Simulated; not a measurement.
Wanted: the native input for a run.

```yaml
Task: relaxation of cell and atoms
Functional: PBEsol
Potentials_or_basis: built-in PAW
Cutoff: "420 eV (not typed: the program's choice for these potentials)"
k_mesh: 10 × 10 × 10
Occupations: fermi-dirac, width 0.05 eV
Spin: no spin polarisation
Target_pressure: 10 GPa
Target_pressure_GPa: 10
```

Crystal: TaNbW.

```
W Ta Nb
1.0
     0.00000    2.33712    6.88074
     1.61582    0.00000    6.88074
     1.61582    2.33712    0.00000
W Ta Nb
1 1 1
Direct
  0.33239 0.33239 0.66761
  0.67106 0.67106 0.32894
  0.99656 0.99656 0.00344
```

The cell comes from a database or a generator and needn't be the stable form of this composition.

These files were run (other wordings do the same):

input.yaml

```yaml
crystal:
  lattice:
    - [0.0, 2.33712389, 6.88074418]
    - [1.61582186, 0.0, 6.88074418]
    - [1.61582186, 2.33712389, 0.0]
  atoms:
    - { symbol: W, position: [0.33238579, 0.33238579, 0.66761421] }
    - { symbol: Ta, position: [0.67105515, 0.67105515, 0.32894485] }
    - { symbol: Nb, position: [0.99656206, 0.99656206, 0.00343794] }
hamiltonian:
  xc: pbesol
  pseudopotentials: { kind: paw }
kpoints:
  mp_grid: { grid: [10, 10, 10] }
scf:
  occupations: { method: fermi_dirac, width: 0.05 }
output:
  forces: true
  stress: true
  eigenvalues: true
relax:
  f_tol: 0.01
  max_steps: 40
  cell: { stress_tol: 0.05, p_target: 10.0 }
```

Potentials or basis: built-in PAW.

Command:

```bash
$ dft run input.yaml --threads 2 --pin off --max-ram 5632MiB --backend cpu --events-out ev --progress --plain --runs-dir out
```

It gave:

The relaxed volume is 16.19 Å³/atom. The relaxed cell is a = 7.100 Å, b = 6.911 Å, c = 2.773 Å, α = 82.44°, β = 74.78°, γ = 22.78°, the space group after relaxing (to 0.05 Å) is Fmm2 (No. 42) and the energy change on relaxing (the enthalpy is what falls) is +10.4 meV/atom. The ionic steps are 9, the pressure after relaxing is 10.0 GPa and the band gap on the k mesh is none (metal or under the smearing width).

Caveat: the plane-wave basis is chosen anew once the cell has moved, so the energies of steps on either side of that aren't comparable; the PAW data sets come from PBE, with cores solved anew for the run's functional, which leaves a small shift of forces and pressure.

It took 30 s on 2 threads of AMD EPYC 9R45 96-Core Processor (Zen 5), with other jobs on the host, peak memory 0.55 GiB.
